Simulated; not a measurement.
**ZrCu (Pm-3m): cell relaxations under several functionals in Python**

A script is to give cell relaxations under several functionals; the system is ZrCu (Pm-3m).

Program: an electronic-structure code, driven from Python. The levels of theory stand in the script. These are calculated values, not measurements.

### Step 1. Starting point

The structure is cubic, space group Pm-3m (No. 221). Conventional cell: a = 3.253 Å, b = 3.253 Å, c = 3.253 Å, α = 90.00°, β = 90.00°, γ = 90.00°. Around Zr (site symmetry m-3m) lie 8 Cu at 2.82 Å. Cu (site symmetry m-3m) is surrounded by 8 Zr at 2.82 Å.

The script holds or builds the structure itself.

### Step 2. Script

File lattice_zrcu.py:

```python
import argparse
import logging
import sys

import dft as az
import numpy as np

logging.basicConfig(stream=sys.stdout, format="%(levelname)s:%(name)s:%(message)s")
logger = logging.getLogger("zrcu")
logger.setLevel(logging.INFO)

parser = argparse.ArgumentParser(description="How the lattice of ZrCu depends on the functional.")
parser.add_argument("--cutoff-ev", type=float, required=True, help="plane-wave cutoff (eV)")
parser.add_argument("--width-ev", type=float, default=0.15, help="smearing width (eV)")
args = parser.parse_args()

def edges_and_angles(cell):
    cell = np.asarray(cell)
    a, b, c = np.linalg.norm(cell, axis=1)
    cosines = cell[1] @ cell[2] / (b * c), cell[0] @ cell[2] / (a * c), cell[0] @ cell[1] / (a * b)
    return (a, b, c, *np.degrees(np.arccos(cosines)))

lattice = az.Lattice.of(
    (3.252664, 0.0, 0.0),
    (0.0, 3.252664, 0.0),
    (0.0, 0.0, 3.252664),
)
sites = [
    ("Zr", (0.5, 0.5, 0.5)),
    ("Cu", (0.0, 0.0, 0.0)),
]
crystal = az.Crystal(lattice=lattice)
for symbol, position in sites:
    crystal = crystal.atom(symbol, position)

calculation = (
    crystal.calculation()
    .basis(args.cutoff_ev)
    .kpoints(11, center="gamma")
    .occupations(az.OccupationsMethod.COLD, width=args.width_ev)
    .relax(cell=True, max_steps=40)
)

levels = [("r2scan", "d4"), ("lda", "none"), ("pbesol", "none")]
logger.info("level            a       b       c    alpha   beta  gamma  V/atom  steps")
for name, dispersion in levels:
    seen = []
    run = calculation.functional(name, dispersion=dispersion).session().plan()
    out = run.execute(on_event=lambda e: seen.append(e) if e["event"] == "relax_step" else None)
    cell = out.lattice.cell_ang
    label = name if dispersion == "none" else f"{name}+{dispersion}"
    print("{:13s} {:7.4f} {:7.4f} {:7.4f} {:6.2f} {:6.2f} {:6.2f}".format(label, *edges_and_angles(cell)), f"{abs(np.linalg.det(cell)) / len(out.lattice.sites):7.3f} {len(seen):5d}")
```

### Step 3. Running it

Command:

```bash
python lattice_zrcu.py --cutoff-ev 500.0
```

The log of the run:

```text
INFO:zrcu:level            a       b       c    alpha   beta  gamma  V/atom  steps
r2scan+d4      3.2461  3.2461  3.2461  90.00  90.00  90.00  17.102     4
lda            3.1925  3.1925  3.1925  90.00  90.00  90.00  16.268     5
pbesol         3.2245  3.2245  3.2245  90.00  90.00  90.00  16.764     5
```

It took 44 s on 1 thread of Arm Neoverse V1, shared host; peak memory 0.49 GiB.

### Step 4. The runs side by side

The 3 runs, in the order started:

```
run  functional  dispersion  energy (eV/atom)  final volume (Å³/atom)  pressure (GPa)  SCF cycles in all  CPU time (s)
  1      r2scan          d4        -5413.3356                   17.10           -0.01                 31            19
  2         lda        none        -5316.7096                   16.27           -0.02                 34            12
  3      pbesol        none        -5358.8189                   16.76           -0.01                 29            11
```

Energies are free energies F = E - TS of the smeared occupations. Totals under unlike functionals or potentials can't be compared directly.

### Step 5. Path of the relaxation of run 1

Step by step:

| step | energy from step 1 (eV/cell) | largest force component (eV/Å) | pressure (GPa) | volume (Å³) |
| --- | --- | --- | --- | --- |
| 1 | 0.0000 | 0.0000 | -0.79 | 34.41 |
| 2 | 0.0000 | 0.0000 | 1.03 | 33.93 |
| 3 | -0.0007 | 0.0000 | -0.01 | 34.20 |
| 4 | -0.0005 | 0.0000 | -0.01 | 34.20 |

Step 1 is the start. Step 4 repeats the geometry before it on a plane-wave basis chosen anew for that cell, so its energy need not be comparable with the rows above. Step 2 was tried and not accepted.

|  | before | after | change |
| --- | --- | --- | --- |
| a (Å) | 3.253 | 3.246 | -0.2 % |
| b (Å) | 3.253 | 3.246 | -0.2 % |
| c (Å) | 3.253 | 3.246 | -0.2 % |
| volume (Å³/atom) | 17.21 | 17.10 | -0.6 % |
| shortest distance (Å) | 2.817 | 2.811 | -0.2 % |
| space group (0.01 Å) | Pm-3m | Pm-3m | same |

The run keeps the 48 symmetry operations of the start, so it could not have lowered the symmetry.

### Step 6. The relaxation of run 3, step by step

Step by step:

| step | energy from step 1 (eV/cell) | largest force component (eV/Å) | pressure (GPa) | volume (Å³) |
| --- | --- | --- | --- | --- |
| 1 | 0.0000 | 0.0000 | -3.24 | 34.41 |
| 2 | 0.0052 | 0.0000 | 4.52 | 32.46 |
| 3 | -0.0093 | 0.0000 | -0.17 | 33.57 |
| 4 | -0.0093 | 0.0000 | 0.00 | 33.53 |
| 5 | -0.0092 | 0.0000 | -0.01 | 33.53 |

Step 1 is the start. Step 5 repeats the geometry before it on a plane-wave basis chosen anew for that cell, so its energy need not be comparable with the rows above. Step 2 was tried and not accepted.

|  | before | after | change |
| --- | --- | --- | --- |
| a (Å) | 3.253 | 3.225 | -0.9 % |
| b (Å) | 3.253 | 3.225 | -0.9 % |
| c (Å) | 3.253 | 3.225 | -0.9 % |
| volume (Å³/atom) | 17.21 | 16.76 | -2.6 % |
| shortest distance (Å) | 2.817 | 2.793 | -0.9 % |
| space group (0.01 Å) | Pm-3m | Pm-3m | same |

Forces and stress were held to the start's 48 operations: a distortion of lower symmetry was not tested.

### Step 7. Results

| quantity | value |
| --- | --- |
| runs compared | 3 |
| relaxed volume | 16.27 (lda) to 17.10 Å³/atom (r2scan d4) |

In words: From smallest to largest: LDA (16.27 Å³ an atom, -5.5 % against the start), PBEsol (16.76 Å³ an atom, -2.6 % against the start) and r2SCAN+D4 (17.10 Å³ an atom, -0.6 % against the start). The spread is 5.1 % in volume. In run 1, over 1 move the cell shrank by 0.6 % in volume, and the space group stayed Pm-3m. In run 3, over 2 moves the cell shrank by 2.6 % in volume, and the space group stayed Pm-3m. Forces vanish by symmetry, so the ions can't move, and the end may be a saddle. This cell is a computed structure, which may not be the phase found in nature.
